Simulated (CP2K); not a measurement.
TiH2 under changes of volume

One of the cells (7.251 Å³/atom); the others are scaled copies at fixed shape and fractional positions:

```xyz
3
Lattice="3.1064 0.0000 0.0000 -0.1757 3.1014 0.0000 -1.4653 -1.5507 2.2578" Properties=species:S:1:pos:R:3 pbc="T T T"
Ti    0.0000    0.0000    0.0000
H    -0.0879    1.5507    1.1289
H     1.5532    0.0000    1.1289
```

- Program: CP2K 2026.2
- Functional: PBE
- Potentials or basis: POTENTIAL_UZH Ti GTH-PBE-q12, H GTH-PBE-q1; TZVP-MOLOPT-PBE-GTH basis
- Density cutoff: 7483 eV
- k mesh: 12 × 12 × 12
- Occupations: fermi-dirac, width 0.05 eV
- Spin: no spin polarisation

```tsv
volume (Å³/atom)	energy over the lowest point (meV/atom)	pressure (GPa)
6.815	10.84	9.2
6.961	4.25	5.6
7.106	0.74	2.4
7.251	0.00	-0.6
7.396	?	?
7.541	5.84	-5.6
7.686	11.97	-7.8
```

What does the run at 7.396 Å³/atom give?

Energy over the lowest point 1.78 meV/atom; pressure -3.2 GPa.

Worked out: A Birch-Murnaghan fit of order 3 (a polynomial in V^(-2/3)) to the other rows has its minimum at 7.22 Å³/atom with B0 = V·E''(V) = 141 GPa and B' = 3.7 at fixed shape and positions, which overstates the stiffness. It gives 1.78 meV/atom at 7.396 Å³/atom, against the run's 1.78, and -dE/dV = -3.3 GPa, against -3.2.

Energies are extrapolated to zero smearing.

Caveats: the basis of atomic orbitals isn't converged, which shifts pressures, moduli and gaps.

Timing: 7 timed runs behind this (PBE single point; inputs of 3 atoms) needed 1.8 to 3 min of wall time each (median 2.8 min), on one thread of Arm Neoverse V1. Launch command: `OMP_NUM_THREADS=1 cp2k.psmp -i tih2_eos.inp -o tih2_eos.out`. The hosts were shared, so the times are rough.
